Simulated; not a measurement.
# Li2Pt(100) (P6/mmm bulk, slab 13 Å thick): simulated STM

The task: relax Li2Pt(100) (P6/mmm bulk, slab 13 Å thick) and compute the vacuum tail of its states by energy, as an STM tip samples it.

Computed with an electronic-structure code (DFT LDA, scalar-relativistic, plane waves, PAW, unless a step's input says otherwise).

**1. The starting structure**

It takes space group Pmma (No. 51, orthorhombic). Conventional cell: a = 4.186 Å, b = 2.661 Å, c = 31.292 Å, α = 90.00°, β = 90.00°, γ = 90.00°. Around Li (site symmetry mm2) lie 3 Li at 2.42 to 2.66 Å and 4 Pt at 2.76 Å. Around Pt (site symmetry mm2) lie 2 Pt at 2.66 Å and 10 Li at 2.76 Å. Around Li (site symmetry mm2) lie 5 Li at 2.42 to 2.66 Å and 6 Pt at 2.76 Å. Pt (site symmetry mm2) is surrounded by 2 Pt at 2.66 Å and 12 Li at 2.76 Å.

As a file:

```cif
data_structure
_symmetry_space_group_name_H-M 'Pmma'
_symmetry_Int_Tables_number 51
_cell_length_a 4.1860
_cell_length_b 2.6610
_cell_length_c 31.2923
_cell_angle_alpha 90.000
_cell_angle_beta 90.000
_cell_angle_gamma 90.000
_cell_volume 348.56
loop_
_atom_site_label
_atom_site_type_symbol
_atom_site_symmetry_multiplicity
_atom_site_Wyckoff_symbol
_atom_site_fract_x
_atom_site_fract_y
_atom_site_fract_z
_atom_site_occupancy
Li1 Li 2 f 0.25000 0.50000 0.28761 1
Pt1 Pt 2 e 0.75000 0.00000 0.32623 1
Li2 Li 2 f 0.25000 0.50000 0.36484 1
Li3 Li 2 f 0.75000 0.50000 0.40346 1
Pt2 Pt 2 e 0.25000 0.00000 0.44208 1
Li4 Li 2 f 0.75000 0.50000 0.48069 1
```

Slab cut from the bulk at the bulk's listed lattice constants, lower half held.

**2. Relaxing the atoms**

The input, input.yaml:

```yaml
crystal:
  lattice:
    - [2.661, 0.0, 0.0]
    - [0.0, 4.18599899, 0.0]
    - [0.0, 0.0, 31.2923317658]
  atoms:
    - { symbol: Li, position: [0.5, 0.0, 0.2876103982] }
    - { symbol: Pt, position: [0.0, 0.5, 0.3262266885] }
    - { symbol: Li, position: [0.5, 0.0, 0.3648429789] }
    - { symbol: Li, position: [0.5, 0.5, 0.4034592692] }
    - { symbol: Pt, position: [0.0, 0.0, 0.4420755595] }
    - { symbol: Li, position: [0.5, 0.5, 0.4806918498] }
    - { symbol: Li, position: [0.5, 0.0, 0.5193081502] }
    - { symbol: Pt, position: [0.0, 0.5, 0.5579244405] }
    - { symbol: Li, position: [0.5, 0.0, 0.5965407308] }
    - { symbol: Li, position: [0.5, 0.5, 0.6351570211] }
    - { symbol: Pt, position: [0.0, 0.0, 0.6737733115] }
    - { symbol: Li, position: [0.5, 0.5, 0.7123896018] }
basis:
  ecutwfc: 420.0
  fft_grid_basis: typed
kpoints:
  mp_grid: { grid: [10, 6, 1] }
hamiltonian:
  xc: lda
  pseudopotentials: { kind: paw }
scf:
  occupations: { method: gaussian, width: 0.1 }
output:
  forces: true
  eigenvalues: true
efield:
  axis: 3
  dipole_correction: true
  ramp_width: 0.04
relax:
  adjacent_minimum: "off"
  f_tol: 0.04
  max_steps: 40
  constraints: [{ sites: [0, 1, 2, 3, 4, 5] }]
```

On the command line:

```console
> dft run input.yaml --threads 1 --pin off --max-ram 2211MiB --backend cpu --events-out ev --progress --plain --runs-dir out
```

Output:

```text
Warning: RAYON_NUM_THREADS=1 ignored (pool sized by the plan → 1); use --threads N
Engine: dft, aarch64-unknown-linux-gnu
Pseudopotentials: kind: paw
Pseudopotential: Li, paw, valence charge 3, recommended cutoff 420 eV (normal), Li.paw
Pseudopotential: Pt, paw, valence charge 18, recommended cutoff 420 eV (normal), Pt.paw
Functional definition: SPW92
  exchange = slater_x
  correlation = pw_c
Crystal: 12 atoms, lattice volume = 348.564 Å³
Basis set: ecut = 420 eV, 6845 PW (Γ)
Bands: 60, of which v1, the nominal top of the filled ones, is band 48 counted from 1 (47 counted from 0)
Symmetry: 4 space group operations
k-points: 24 of 60
Non-local potential: Li, projectors of the file, l = 0: 3, l = 1: 2, l = 2: 1
Non-local potential: Pt, projectors of the file, l = 0: 3, l = 1: 2, l = 2: 2, l = 3: 1
PAW form: soft (Blöchl's): semilocal exchange-correlation on the pseudo side does not see the compensation charge
PAW frozen core: Pt, regenerated for the run's functional, and the local potential with it (the file was generated under x = pbe(κ = 0.804, μ = 0.2195149727645171), c = pbe(β = 0.06672455060314922))
PAW one-centre angular grid: Li, 110 points (default); XC on 64 Gauss nodes
PAW one-centre angular grid: Pt, 590 points (default); XC on 64 Gauss nodes
Initial density: superposition of atomic densities (neutral atoms: chi_scale 0, normalization atom), corrected by the library's trained network
Initial wavefunctions: pseudopotential atomic-orbital guess
Functional: x = slater, c = lda
SCF iter   1: F=—  HF=-50597.970364 eV  |F-HF|=—  |Δ(HF+E_count)|=         —  Δρ=5.94e-3  dr2=1.40e0  ethr=1.77e-3  p=-0.000 e·Å  D=-4.47e-14 V/Å  ΔV_dip=0.00 eV  dr2_dipole=1.79e-8  V_vac-E_F(+/−)=2.93/2.93 eV  ⟨swp⟩=12.6  Hψ=7232  notcnv=0  defer=15
efield: sawtooth ramp at fractional position 0.9800 (placed from the atoms, in the widest stretch of the axis that holds none; the zero of the levels goes with the place), width 0.0400; the density the first Hamiltonian is built on has a dipole p = -0.000 e·Å; the dipole correction subtracts the counter field D = -4.47e-14 V/Å, which shifts the + side's vacuum level by +0.00 eV against the − side's; the planar-averaged density in the ramp window peaks in size at 3.6e-6 e/Å³
preconditioner: auto → LDOS  [metal: Δε(μ)=0.055 eV  Ē_g=5.721 eV  σ=0.100 eV  W_gap=0.30  n_scr=54 (ndim 8)  ℏωp=13.8 eV  f_vac=0.502  D(μ)=5.54/eV (n_scr^D=30)  β→1.0]
SCF iter   2: F=—  HF=-50597.900529 eV  |F-HF|=—  |Δ(HF+E_count)|=   6.98e-2  Δρ=4.76e-3  dr2=6.69e-1  ethr=1.46e-3  p=0.000 e·Å  D=2.63e-5 V/Å  ΔV_dip=-0.00 eV  dr2_dipole=3.69e-6  V_vac-E_F(+/−)=2.67/2.67 eV  ⟨swp⟩=2.1  Hψ=1816  notcnv=0  defer=86
SCF iter   3: F=—  HF=-50597.880909 eV  |F-HF|=—  |Δ(HF+E_count)|=   1.96e-2  Δρ=1.09e-3  dr2=4.12e-2  ethr=6.97e-4  p=0.000 e·Å  D=1.37e-5 V/Å  ΔV_dip=-0.00 eV  dr2_dipole=1.25e-6  V_vac-E_F(+/−)=2.83/2.83 eV  ⟨swp⟩=1.6  Hψ=1382  notcnv=0  defer=91
SCF iter   4: F=—  HF=-50597.879845 eV  |F-HF|=—  |Δ(HF+E_count)|=   1.06e-3  Δρ=5.09e-4  dr2=6.71e-3  ethr=4.29e-5  p=0.000 e·Å  D=6.32e-6 V/Å  ΔV_dip=-0.00 eV  dr2_dipole=6.81e-8  V_vac-E_F(+/−)=2.84/2.84 eV  ⟨swp⟩=1.3  Hψ=1356  notcnv=0  defer=91
SCF iter   5: F=—  HF=-50597.880017 eV  |F-HF|=—  |Δ(HF+E_count)|=   1.72e-4  Δρ=1.55e-4  dr2=4.39e-4  ethr=6.99e-6  p=0.000 e·Å  D=3.75e-6 V/Å  ΔV_dip=-0.00 eV  dr2_dipole=7.78e-9  V_vac-E_F(+/−)=2.84/2.84 eV  ⟨swp⟩=1.2  Hψ=1460  notcnv=0  defer=83
SCF iter   6: F=—  HF=-50597.880033 eV  |F-HF|=—  |Δ(HF+E_count)|=   1.53e-5  Δρ=6.72e-5  dr2=6.80e-5  ethr=4.58e-7  p=0.000 e·Å  D=3.49e-7 V/Å  ΔV_dip=-0.00 eV  dr2_dipole=7.44e-10  V_vac-E_F(+/−)=2.85/2.85 eV  ⟨swp⟩=1.4  Hψ=1406  notcnv=0  defer=82
SCF iter   7: F=-50597.880023 eV  HF=-50597.880034 eV  |F-HF|=1.10e-5  |Δ(HF+E_count)|=   1.61e-6  Δρ=2.19e-5  dr2=1.21e-5  ethr=4.17e-8  p=0.000 e·Å  D=5.02e-7 V/Å  ΔV_dip=-0.00 eV  dr2_dipole=1.05e-9  V_vac-E_F(+/−)=2.85/2.85 eV  ⟨swp⟩=14.0  Hψ=6203  notcnv=0
SCF 1 converged in 7 iterations: F = -50597.880023 eV  dr2 = 1.21e-5
relax step   1: F+E_penalty+E_count = -50597.88002328 eV  Δ(F+E_penalty+E_count) = +0.000e0 eV  max|allowed force component| = 2.263e-1 eV/Å  Δτ_max = 0.0000 Å  (7 SCF iters, dr2 threshold 4.00e-5 eV, accepted)
[... 15 lines left out ...]
relax step   2: F+E_penalty+E_count = -50597.92065039 eV  Δ(F+E_penalty+E_count) = -4.063e-2 eV  max|allowed force component| = 9.926e-2 eV/Å  Δτ_max = 0.1921 Å  (8 SCF iters, dr2 threshold 3.20e-6 eV, accepted)
[... 13 lines left out ...]
relax step   3: F+E_penalty+E_count = -50597.93635932 eV  Δ(F+E_penalty+E_count) = -1.571e-2 eV  max|allowed force component| = 1.009e-1 eV/Å  Δτ_max = 0.1910 Å  (9 SCF iters, accepted)
[... 11 lines left out ...]
relax step   4: F+E_penalty+E_count = -50597.93798683 eV  Δ(F+E_penalty+E_count) = -1.628e-3 eV  max|allowed force component| = 1.589e-2 eV/Å  Δτ_max = 0.0328 Å  (7 SCF iters, dr2 threshold 1.96e-6 eV, accepted)
[... 6 lines left out ...]
relax step   5: F+E_penalty+E_count = -50597.93798686 eV  Δ(F+E_penalty+E_count) = -2.670e-8 eV  max|allowed force component| = 1.598e-2 eV/Å  Δτ_max = 0.0000 Å  (2 SCF iters, accepted)
SCF converged after 2 iterations
Free energy (F): -50597.937987 eV
Harris-Foulkes:  -50597.937987 eV  (|F-HF|=1.84e-8)
Internal energy: -50597.902327 eV  (E = F + TS)
E sigma→0 (E₀):  -50597.920157 eV
Entropy (-TS):   -0.035660 eV (-2.972 meV/atom)
Fermi energy:    2.958321 eV
Dipole field:    D = -0.001985 V/Å  (p = -0.003823 e·Å, saw-weighted, corrected)
Work function:   Φ+ = 2.9558 eV   Φ− = 2.8937 eV
Levels:          The Fermi level and band energies are counted from a zero that moves with the ramp; work functions are not
--- Per-component energies (eV) ---
  E_band       = -2579.487979
  E_kinetic    = 2740.333176
  E_local      = -131666.680365  (includes V_loc(G=0)·N_el)
  E_nonlocal   = 565.545550
  E_hartree    = 64191.757310
  E_xc         = -1127.790572
  E_vxc        = -1323.277628  (∫ρ·V_xc dr)
  E_paw        = -36861.984674  (= ΣΔE_a)
  E_vpaw       = -1278.879564  (= ΣTr[D̂ρ^β])
  E_aug_tail   = 0.000769  (compensation charges beyond the density's cutoff)
  E_efield     = 0.000004  (sawtooth field / dipole correction)
  E_vefield    = -0.020122  (∫n·V_field dr)
  E_ewald      = 51559.060999
  E_core_change = 1.855478  (= ΣΔE_core)
  E_smearing   = -0.035660  (= −TS)
  E_closure    = -0.000000  (closes the sum)
  Σ components = -50597.937987   (vs F -50597.937987, Δ=0.00e0)
--- Forces (eV/Å), atoms counted from 1 ---
  atom   1  Li     0.00000000     0.00000000     0.21466546
  atom   2  Pt     0.00000000     0.00000000     0.06888675
  atom   3  Li     0.00000000     0.00000000     0.05613139
  atom   4  Li     0.00000000     0.00000000    -0.02166639
  atom   5  Pt     0.00000000     0.00000000    -0.13913638
  atom   6  Li     0.00000000     0.00000000    -0.18267162
  atom   7  Li     0.00000000     0.00000000    -0.00286322
  atom   8  Pt     0.00000000     0.00000000     0.00501816
  atom   9  Li     0.00000000     0.00000000    -0.00186233
  atom  10  Li     0.00000000     0.00000000     0.00895220
  atom  11  Pt     0.00000000     0.00000000    -0.01597577
  atom  12  Li     0.00000000     0.00000000     0.01060194
  max |Σ_I F_I| component: 8.02e-5 eV/Å
--- Band table (eV; the first three rows and the last of 24) ---
  k-point 0: bands = ["-94.7116", "-94.7105", "-94.6898", "-94.6780", "-48.8250", "-48.8149", "-48.7972", "-48.7909", "-48.7720", "-48.7708", "-48.7557", "-48.7508", "-48.7378", "-48.7280", "-48.6756", "-48.6748", "-42.5932", "-42.4805", "-41.5774", "-41.4912", "-41.4827", "-41.4510", "-41.3767", "-41.3472", "-3.4521", "-3.2500", "-3.0516", "-2.9127", "-1.2165", "-1.1079", "-0.9425", "-0.7670", "-0.1899", "-0.1623", "-0.1058", "0.1103", "0.1632", "0.4439", "0.6176", "0.7703", "1.7062", "2.3500", "2.4265", "2.4390", "2.4446", "2.4787", "2.5009", "2.5080", "2.5218", "2.5496", "3.6433", "3.8011", "4.5741", "4.8532", "5.5206", "5.5323", "6.0660", "6.2109", "6.5483", "7.1291"]
[... 3 lines left out ...]
--- Relaxed structure (5 steps of the walk, 5 accepted, 0 SCFs on fresh bases) ---
  F+E_penalty+E_count = -50597.93798686 eV   max|allowed force component| = 1.598e-2 eV/Å
  atoms:
    - { symbol: Li, position: [0.49999999999999994, 0.0, 0.28761039819999995] }
    - { symbol: Pt, position: [0.0, 0.49999999999999994, 0.32622668849999986] }
    - { symbol: Li, position: [0.49999999999999994, 0.0, 0.36484297889999995] }
    - { symbol: Li, position: [0.49999999999999994, 0.49999999999999994, 0.4034592691999999] }
    - { symbol: Pt, position: [0.0, 0.0, 0.44207555949999994] }
    - { symbol: Li, position: [0.49999999999999994, 0.49999999999999994, 0.4806918497999999] }
    - { symbol: Li, position: [0.49999999999999994, 0.0, 0.5163146636723165] }
    - { symbol: Pt, position: [0.0, 0.49999999999999994, 0.5536143776321727] }
    - { symbol: Li, position: [0.49999999999999994, 0.0, 0.5912858412703597] }
    - { symbol: Li, position: [0.49999999999999994, 0.49999999999999994, 0.6263044936559246] }
    - { symbol: Pt, position: [0.0, 0.0, 0.6648525105035042] }
    - { symbol: Li, position: [0.49999999999999994, 0.49999999999999994, 0.7008452884507896] }
```

Wall time 7.4 min (1 thread of Arm Neoverse N1, shared host); peak memory 0.65 GiB.

The steps of the relaxation:

```
step  E - E(step 1) (eV/cell)  largest force component (eV/Å)
   1                   0.0000                          0.2263
   2                  -0.0406                          0.0993
   3                  -0.0563                          0.1009
   4                  -0.0580                          0.0159
   5                  -0.0580                          0.0160
```

Step 1 is the start.

A dipole layer in the vacuum cancels the field that periodic copies would set up if the slab's two faces differ.

Atoms 1, 2, 3, 4, 5, 6 (counted from 1; the input counts from 0) are held at their places.

This gives work function 2.96 eV (top face), 2.89 eV (bottom face).

(Continued in part 2 of 2.)
